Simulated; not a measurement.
**SnH₂ (triplet): correlated methods under varied settings at distance Sn1–H2 = 3.100 Å**

What do other methods and options give for SnH₂ (triplet) at this geometry, and how long do they take?

The runs use an electronic-structure code, Gaussian basis; the settings change from run to run.

19 further runs of the same task are left out: 16 that didn't finish, 3 set aside as unsound or not needed.

**1. The system**

The geometry derives from a PBE0/def2-TZVP stationary point (not a proven minimum). One bond is set to the value named and the two fragments are kept rigid. No spin-orbit coupling is included. Elements past krypton take def2 core potentials.

3 atoms, charge 0, spin multiplicity 3.

Atoms are counted from 1 here; the program's logs count them from 0.

Bond lengths: Sn1–H3 1.715 Å.

**2. NEVPT2(4,7)/def2-SVP**

Input file in.yaml:

```yaml
crystal:
  periodic: [false, false, false]
  atoms:
    - {symbol: Sn, position_ang: [0.000000, -0.020202, 0.009997]}
    - {symbol: H, position_ang: [0.000000, 1.537622, -2.670149]}
    - {symbol: H, position_ang: [0.000000, 0.841642, 1.492750]}
basis:
  gaussian: {orbitals: def2-SVP, fitting: {mean_field: def2-universal-jkfit}}
magnetization: {spin_polarized: false, initial_magnetization: 2}
correlation: {method: sc_nevpt2, electrons: outside_noble_gas, active_space: {window: {electrons: 4, orbitals: 7}}}
```

Started as:

```bash
> dft run in.yaml --threads 1 --pin off --events-out ev --progress --plain --max-ram 2393MiB
```

The program printed:

```text
Functional definition: HF
  name "HF"
  cite "Fock, Z. Phys. 61, 126 (1930) doi:10.1007/BF01340294"
  parent pbe
  exchange = exact_x
  correlation = 0
254 factors; integrals over basis functions are off by at most 5.9e-1 eV
mean field evaluation 1: about -5832.5394 eV, gradient 6.3e0 eV
mean field evaluation 2: about -5833.5435 eV, gradient 4.1e0 eV
mean field evaluation 4: about -5833.8893 eV, gradient 4.7e-1 eV
mean field evaluation 8: about -5833.4894 eV, gradient 3.6e0 eV
mean field evaluation 16: about -5833.8875 eV, gradient 1.1e-1 eV
mean field evaluation 32: about -5833.6827 eV, gradient 1.9e-6 eV
mean field -5833.89136912 eV, -214.3915534614 hartree, gradient 1.9e-6 eV, S^2 2.000000; 6 other end points of the search recorded, 0 dependent functions left out
reference -5833.89136912 eV, -214.3915534614 hartree; 13, 11 occupied and 23, 25 virtual orbitals, 254 factors
state -5834.71216200 eV, -214.4217170436 hartree
state -5834.71216200 eV, -214.4217170436 hartree; corrected -5835.64121474 eV, -214.4558591020 hartree
Total energy: -5835.64121474 eV, -214.4558591020 hartree
```

Run time: 5.5 s. Hardware: 1 thread of Intel Xeon Platinum 8259CL at 2.50GHz, shared host.

From the report: 441 determinants; active occupations 1.93, 1.00, 0.99, 0.05, 0.01, 0.01, 0.01.

**3. CCSD(T) on UHF/def2-SVP**

Input file in.yaml:

```yaml
crystal:
  periodic: [false, false, false]
  atoms:
    - {symbol: Sn, position_ang: [0.000000, -0.020202, 0.009997]}
    - {symbol: H, position_ang: [0.000000, 1.537622, -2.670149]}
    - {symbol: H, position_ang: [0.000000, 0.841642, 1.492750]}
basis:
  gaussian: {orbitals: def2-SVP}
magnetization: {spin_polarized: true, initial_magnetization: 2}
correlation: {method: ccsd_t, electrons: outside_noble_gas}
scf: {lower_state_search: off}
```

Same command.

The program printed, shortened:

```text
Functional definition: HF
  name "HF"
  cite "Fock, Z. Phys. 61, 126 (1930) doi:10.1007/BF01340294"
  parent pbe
[...]
446 factors; integrals over basis functions are off by at most 5.1e-4 eV
[...]
mean field -5834.00107769 eV, -214.3955851771 hartree, gradient 2.7e-6 eV, S^2 2.051528; 0 other end points of the search recorded, 0 dependent functions left out
9 core orbitals not correlated: weight in the atoms' cores, before any rotation towards them, 0.999 or more for the frozen orbitals, at most 0.001 for the correlated occupied ones
reference -5834.00107769 eV, -214.3955851771 hartree; 4, 2 occupied and 23, 25 virtual orbitals, 446 factors
second order -1.45198096 eV of doubles, -0.00000000 eV of singles
cycle   1  -1.80278130 eV  change   -3.5e-1 eV  update   5.7e-2
[...]
cycle  16  -1.99854287 eV  change   -5.9e-7 eV  update   2.8e-6
perturbative correction -0.03607140 eV, -0.0013255993 hartree
Total energy: -5836.03569196 eV, -214.4703558724 hartree
Checks for a lower state left out: stability, starts, cluster_reference, orbital_swaps, neighbouring_geometries, increment
```

Wall time 0.9 s (1 thread of Intel Xeon Platinum 8259CL at 2.50GHz, shared host).

From the report: ⟨S²⟩ of the determinant 2.052 (pure triplet: 2.00); correlation -2.0346 eV; T1 0.024; largest double amplitude 0.07.

**4. NEVPT2(4,5)/def2-SVP**

Input file in.yaml:

```yaml
crystal:
  periodic: [false, false, false]
  atoms:
    - {symbol: Sn, position_ang: [0.000000, -0.020202, 0.009997]}
    - {symbol: H, position_ang: [0.000000, 1.537622, -2.670149]}
    - {symbol: H, position_ang: [0.000000, 0.841642, 1.492750]}
basis:
  gaussian: {orbitals: def2-SVP}
magnetization: {spin_polarized: false, initial_magnetization: 2}
correlation: {method: sc_nevpt2, electrons: all, active_space: {window: {electrons: 4, orbitals: 5}, states: [{multiplicity: 3, weights: [1, 1, 1, 0.5]}], root: 0}}
scf: {lower_state_search: full}
```

The command is unchanged.

The program printed, shortened:

```text
Functional definition: HF
  name "HF"
  cite "Fock, Z. Phys. 61, 126 (1930) doi:10.1007/BF01340294"
  parent pbe
[...]
755 factors; integrals over basis functions are off by at most 1.4e-7 eV
[...]
mean field -5833.89260298 eV, -214.3915988052 hartree, gradient 9.9e-6 eV, S^2 2.000000; 10 other end points of the search recorded, 0 dependent functions left out
reference -5833.89260298 eV, -214.3915988052 hartree; 13, 11 occupied and 23, 25 virtual orbitals, 755 factors
state -5834.23723000 eV, -214.4042636145 hartree
state -5833.99119914 eV, -214.3952221470 hartree
state -5832.84349389 eV, -214.3530447571 hartree
state -5830.55582899 eV, -214.2689746227 hartree
state -5834.23723000 eV, -214.4042636145 hartree; corrected -5836.78614539 eV, -214.4979345272 hartree
state -5833.99119914 eV, -214.3952221470 hartree; corrected -5836.55333805 eV, -214.4893790154 hartree
state -5832.84349389 eV, -214.3530447571 hartree; corrected -5835.31005021 eV, -214.4436890302 hartree
state -5830.55582899 eV, -214.2689746227 hartree; corrected -5833.46546534 eV, -214.3759017863 hartree
Total energy: -5836.78614539 eV, -214.4979345272 hartree
```

It took 3.2 s on 1 thread of Intel Xeon Platinum 8259CL at 2.50GHz, shared host.

From the report: 48 determinants; active occupations (of the averaged states) 1.56, 1.06, 0.74, 0.63, 0.01.

**5. BCCD/def2-SVP**

Input file in.yaml:

```yaml
crystal:
  periodic: [false, false, false]
  atoms:
    - {symbol: Sn, position_ang: [0.000000, -0.020202, 0.009997]}
    - {symbol: H, position_ang: [0.000000, 1.537622, -2.670149]}
    - {symbol: H, position_ang: [0.000000, 0.841642, 1.492750]}
basis:
  gaussian: {orbitals: def2-SVP}
magnetization: {spin_polarized: false, initial_magnetization: 2}
hamiltonian: {xc: {name: r2SCAN}}
correlation: {method: bccd, electrons: outside_noble_gas}
```

Same command.

The program printed, shortened:

```text
Functional definition: r2SCAN
  name "r2SCAN"
  cite "Furness, Kaplan, Ning, Perdew & Sun, J. Phys. Chem. Lett. 11, 8208 (2020) doi:10.1021/acs.jpclett.0c02405"
  cite "Furness, Kaplan, Ning, Perdew & Sun, J. Phys. Chem. Lett. 11, 9248 (2020) doi:10.1021/acs.jpclett.0c03077"
  parent r2scan
[...]
446 factors; integrals over basis functions are off by at most 5.1e-4 eV
[...]
mean field -5861.94883900 eV, -215.4226464615 hartree, gradient 7.9e-6 eV, S^2 2.000000; 6 other end points of the search recorded, 0 dependent functions left out
[...]
9 core orbitals not correlated: weight in the atoms' cores, before any rotation towards them, 0.999 or more for the frozen orbitals, at most 0.001 for the correlated occupied ones
reference -5833.51646459 eV, -214.3777759742 hartree; 4, 2 occupied and 23, 25 virtual orbitals, 446 factors
second order -1.60832156 eV of doubles, -0.24237963 eV of singles
cycle   1  -2.20905785 eV  change   -3.6e-1 eV  update   5.5e-2
[...]
cycle  16  -2.35858061 eV  change   -3.7e-6 eV  update   3.2e-6
Total energy: -5835.87504520 eV, -214.4644522130 hartree
```

It took 7 s on 1 thread of Intel Xeon Platinum 8259CL at 2.50GHz, shared host.

From the report: correlation -2.3586 eV; largest double amplitude 0.07.

**6. CASCI(2,3)/def2-mTZVP**

Input file in.yaml:

```yaml
crystal:
  periodic: [false, false, false]
  atoms:
    - {symbol: Sn, position_ang: [0.000000, -0.020202, 0.009997]}
    - {symbol: H, position_ang: [0.000000, 1.537622, -2.670149]}
    - {symbol: H, position_ang: [0.000000, 0.841642, 1.492750]}
basis:
  gaussian: {orbitals: def2-mTZVP}
magnetization: {spin_polarized: false, initial_magnetization: 2}
correlation: {active_space: {window: {electrons: 2, orbitals: 3}, fixed_orbitals: true, states: [{multiplicity: 3, weights: [1, 1]}]}}
scf: {lower_state_search: light}
```

Same command.

The program printed:

```text
Functional definition: HF
  name "HF"
  cite "Fock, Z. Phys. 61, 126 (1930) doi:10.1007/BF01340294"
  parent pbe
  exchange = exact_x
  correlation = 0
855 factors; integrals over basis functions are off by at most 1.5e-7 eV
mean field evaluation 1: about -5832.4654 eV, gradient 6.5e0 eV
mean field evaluation 2: about -5832.4872 eV, gradient 6.5e0 eV
mean field evaluation 4: about -5833.8685 eV, gradient 2.2e0 eV
mean field evaluation 8: about -5833.9554 eV, gradient 5.2e-1 eV
mean field evaluation 16: about -5833.9618 eV, gradient 1.2e-6 eV
mean field evaluation 32: about -5833.8574 eV, gradient 6.1e-1 eV
mean field evaluation 64: about -5833.7512 eV, gradient 8.9e-2 eV
mean field -5833.96178100 eV, -214.3941410504 hartree, gradient 1.2e-6 eV, S^2 2.000000; 7 other end points of the search recorded, 0 dependent functions left out
reference -5833.96178100 eV, -214.3941410504 hartree; 13, 11 occupied and 29, 31 virtual orbitals, 855 factors
state -5833.96178100 eV, -214.3941410504 hartree
state -5833.38228389 eV, -214.3728449246 hartree
Total energy: -5833.67203245 eV, -214.3834929875 hartree
```

It took 2 s on 1 thread of Intel Xeon Platinum 8259CL at 2.50GHz, shared host.

From the report: 4 determinants; active occupations (of the averaged states) 1.00, 0.50, 0.50.

**7. CISD/def2-SVP**

Input file in.yaml:

```yaml
crystal:
  periodic: [false, false, false]
  atoms:
    - {symbol: Sn, position_ang: [0.000000, -0.020202, 0.009997]}
    - {symbol: H, position_ang: [0.000000, 1.537622, -2.670149]}
    - {symbol: H, position_ang: [0.000000, 0.841642, 1.492750]}
basis:
  gaussian: {orbitals: def2-SVP, point_charges: [{charge: -0.50, position_ang: [2.782, 0.149, -0.629]}]}
magnetization: {spin_polarized: false, initial_magnetization: 2}
hamiltonian: {pseudopotentials: {relativity: scalar}}
correlation: {active_space: {ras: {orbitals: [2, 2, 23], electrons: 6, max_holes: 2, max_particles: 2}, fixed_orbitals: true}}
accuracy: high
scf: {lower_state_search: full}
output: {forces: true}
```

The command is unchanged.

The program printed, shortened:

```text
Functional definition: HF
  name "HF"
  cite "Fock, Z. Phys. 61, 126 (1930) doi:10.1007/BF01340294"
  parent pbe
[...]
791 factors; integrals over basis functions are off by at most 3.0e-9 eV
[...]
mean field -5834.22843335 eV, -214.4039403437 hartree, gradient 2.5e-8 eV, S^2 2.000000; 13 other end points of the search recorded, 0 dependent functions left out
reference -5834.22843335 eV, -214.4039403437 hartree; 13, 11 occupied and 23, 25 virtual orbitals, 791 factors
state -5836.23929495 eV, -214.4778381443 hartree
[...]
Total energy: -5836.23929495 eV, -214.4778381443 hartree
Relativity: scalar
Atom 0 at     0.000000    -0.020202     0.009997 Å, force     0.316490    -0.638980    -0.759222 eV/Å
Atom 1 at     0.000000     1.537622    -2.670149 Å, force     0.057403     0.127321    -0.338629 eV/Å
Atom 2 at     0.000000     0.841642     1.492750 Å, force     0.161321     0.462091     0.944238 eV/Å
Dipole moment:     0.244930    -0.003734    -0.111237 e Å
```

It took 3.6 s on 1 thread of Intel Xeon Platinum 8259CL at 2.50GHz, shared host.

From the report: 21,383 determinants.

**8. BCCD on UHF/def2-SVP**

Input file in.yaml:

```yaml
crystal:
  periodic: [false, false, false]
  atoms:
    - {symbol: Sn, position_ang: [0.000000, -0.020202, 0.009997]}
    - {symbol: H, position_ang: [0.000000, 1.537622, -2.670149]}
    - {symbol: H, position_ang: [0.000000, 0.841642, 1.492750]}
basis:
  gaussian: {orbitals: def2-SVP}
magnetization: {spin_polarized: true, initial_magnetization: 2}
correlation: {method: bccd, electrons: outside_noble_gas}
output: {forces: true}
```

Same command.

The program printed, shortened:

```text
Functional definition: HF
  name "HF"
  cite "Fock, Z. Phys. 61, 126 (1930) doi:10.1007/BF01340294"
  parent pbe
[...]
446 factors; integrals over basis functions are off by at most 5.1e-4 eV
[...]
mean field -5834.00107769 eV, -214.3955851771 hartree, gradient 2.7e-6 eV, S^2 2.051528; 17 other end points of the search recorded, 0 dependent functions left out
determinant -5834.00107769 eV, -214.3955851771 hartree, with singles and doubles -5835.99724593 eV, -214.4689430070 hartree
determinant -5833.77097532 eV, -214.3871290712 hartree, with singles and doubles -5835.78245143 eV, -214.4610494548 hartree
determinant -5832.91699971 eV, -214.3557460462 hartree, with singles and doubles -5834.55584679 eV, -214.4159725656 hartree
determinant -5831.85522568 eV, -214.3167265703 hartree, with singles and doubles -5835.60448200 eV, -214.4545091986 hartree
[...]
determinant -5831.85522568 eV, -214.3167265703 hartree, with singles and doubles -5835.89649619 eV, -214.4652405222 hartree
9 core orbitals not correlated: weight in the atoms' cores, before any rotation towards them, 0.999 or more for the frozen orbitals, at most 0.001 for the correlated occupied ones
reference -5834.00107769 eV, -214.3955851771 hartree; 4, 2 occupied and 23, 25 virtual orbitals, 446 factors
second order -1.45198096 eV of doubles, -0.00000000 eV of singles
cycle   1  -1.99916395 eV  change   -6.2e-4 eV  update   4.0e-3
[...]
cycle  18  -1.99708424 eV  change   -1.5e-9 eV  update   1.0e-7
[...]
Total energy: -5835.99816192 eV, -214.4689766691 hartree
Atom 0 at     0.000000    -0.020202     0.009997 Å, force    -0.000000    -0.461662    -0.873740 eV/Å
Atom 1 at     0.000000     1.537622    -2.670149 Å, force    -0.000000    -0.030001     0.081029 eV/Å
Atom 2 at     0.000000     0.841642     1.492750 Å, force     0.000000     0.491664     0.792711 eV/Å
Dipole moment:     0.000000    -0.020668    -0.017979 e Å
```

Run time: 6.5 s. Hardware: 1 thread of Intel Xeon Platinum 8259CL at 2.50GHz, shared host.

From the report: ⟨S²⟩ of the determinant 2.052 (pure triplet: 2.00); correlation -1.9971 eV; largest double amplitude 0.07.

**9. CCSD on ROHF/def2-SVP**

Changes to in.yaml since step 8:

```diff
@@ -8,4 +8,4 @@
   gaussian: {orbitals: def2-SVP}
-magnetization: {spin_polarized: true, initial_magnetization: 2}
-correlation: {method: bccd, electrons: outside_noble_gas}
-output: {forces: true}
+magnetization: {spin_polarized: false, initial_magnetization: 2}
+correlation: {method: ccsd, electrons: all}
+accuracy: high
```

Same command.

The program printed, shortened:

```text
Functional definition: HF
  name "HF"
  cite "Fock, Z. Phys. 61, 126 (1930) doi:10.1007/BF01340294"
  parent pbe
[...]
791 factors; integrals over basis functions are off by at most 3.0e-9 eV
[...]
mean field -5833.89260301 eV, -214.3915988061 hartree, gradient 1.3e-8 eV, S^2 2.000000; 6 other end points of the search recorded, 0 dependent functions left out
[...]
determinant -5833.89260301 eV, -214.3915988061 hartree, with singles and doubles -5837.08783733 eV, -214.5090215015 hartree
determinant -5833.68384816 eV, -214.3839272069 hartree, with singles and doubles -5836.87731314 eV, -214.5012848802 hartree
determinant -5833.89260301 eV, -214.3915988061 hartree, with singles and doubles -5837.10665286 eV, -214.5097129598 hartree
determinant -5833.68384816 eV, -214.3839272069 hartree, with singles and doubles -5836.88928902 eV, -214.5017249858 hartree
reference -5833.89260301 eV, -214.3915988061 hartree; 13, 11 occupied and 23, 25 virtual orbitals, 791 factors
second order -2.62914308 eV of doubles, -0.05764036 eV of singles
cycle   1  -3.21404988 eV  change   -2.6e-8 eV  update   2.5e-6
[...]
cycle  17  -3.21404883 eV  change   4.8e-10 eV  update   2.3e-9
Total energy: -5837.10665184 eV, -214.5097129222 hartree
```

Wall time 8.5 s (1 thread of Intel Xeon Platinum 8259CL at 2.50GHz, shared host).

From the report: correlation -3.2140 eV; T1 0.015; largest double amplitude 0.07.

**10. NEVPT4(SD)(4,4)/def2-SVP**

Changes to in.yaml since step 9:

```diff
@@ -9,3 +9,3 @@
 magnetization: {spin_polarized: false, initial_magnetization: 2}
-correlation: {method: ccsd, electrons: all}
+correlation: {method: fic_nevpt4_sd, electrons: outside_noble_gas, active_space: {window: {electrons: 4, orbitals: 4}}}
 accuracy: high
```

Launched as before.

The program printed, shortened:

```text
Functional definition: HF
  name "HF"
  cite "Fock, Z. Phys. 61, 126 (1930) doi:10.1007/BF01340294"
  parent pbe
[...]
791 factors; integrals over basis functions are off by at most 3.0e-9 eV
[...]
mean field -5833.89260301 eV, -214.3915988061 hartree, gradient 1.3e-8 eV, S^2 2.000000; 6 other end points of the search recorded, 0 dependent functions left out
reference -5833.89260301 eV, -214.3915988061 hartree; 13, 11 occupied and 23, 25 virtual orbitals, 791 factors
state -5834.32122903 eV, -214.4073505220 hartree
state -5834.32122903 eV, -214.4073505220 hartree; corrected -5835.96068923 eV, -214.4675995730 hartree
state -5834.25620412 eV, -214.4049609007 hartree
state -5834.25620412 eV, -214.4049609007 hartree; corrected -5835.96701524 eV, -214.4678320495 hartree
state -5834.25620412 eV, -214.4049609007 hartree; corrected -5835.96701524 eV, -214.4678320495 hartree
the orbitals are reached from a further start. From the first start the search ends at -5834.32121590 eV, -214.4073500395 hartree
WARN: the results are in doubt because another end's mean lies 0.065 eV lower, and its corrected mean 0.006 eV higher
Total energy: -5835.96701524 eV, -214.4678320495 hartree
In doubt: another end's mean lies 0.065 eV lower, and its corrected mean 0.006 eV higher
```

Wall time 4.5 s (1 thread of Intel Xeon Platinum 8259CL at 2.50GHz, shared host).

From the report: 18 determinants; active occupations 1.95, 1.00, 1.00, 0.05. The program marks this result as in doubt; its last lines say why.

**11. The runs in one table**

Where basis and cores are those of an earlier FCI/def2-SVP run (-5836.0446 eV), and the state is the same kind, the miss against it is given. † marks a result that the program doubts.

```
                                                level         correlated  functions  energy (eV)  from FCI (meV)   time
                                 NEVPT2(4,7)/def2-SVP  outside noble gas         36   -5835.6412           403.4  5.5 s
                              CCSD(T) on UHF/def2-SVP  outside noble gas         36   -5836.0357             9.0  0.9 s
     NEVPT2(4,5)/def2-SVP (lowest root of an average)                all         36   -5836.7861                  3.2 s
                   BCCD/def2-SVP (on r2SCAN orbitals)  outside noble gas         36   -5835.8750           169.6    7 s
       CASCI(2,3)/def2-mTZVP (mean of several states)                            42   -5833.6720                    2 s
CISD/def2-SVP (beside a point charge, relativity set)  outside noble gas         36   -5836.2393                  3.6 s
                                 BCCD on UHF/def2-SVP  outside noble gas         36   -5835.9982            46.5  6.5 s
                                CCSD on ROHF/def2-SVP                all         36   -5837.1067                  8.5 s
                           NEVPT4(SD)(4,4)/def2-SVP †  outside noble gas         36   -5835.9670            77.6  4.5 s
```

**12. Outcome**

| quantity | value |
| --- | --- |
| runs | 9 |
| quickest | CCSD(T) on UHF/def2-SVP, 0.9 s |
| slowest | CCSD on ROHF/def2-SVP, 8.5 s |

What this shows: Total energies in different bases, with other cores or another treatment of relativity can't be set against each other. CCSD on ROHF/def2-SVP took 9 times as long as CCSD(T) on UHF/def2-SVP; the jobs differ in more than the method. Among the correlated runs with a miss given, it spans +9 to +403 meV. Cores frozen from Kohn-Sham orbitals shift the total energy.
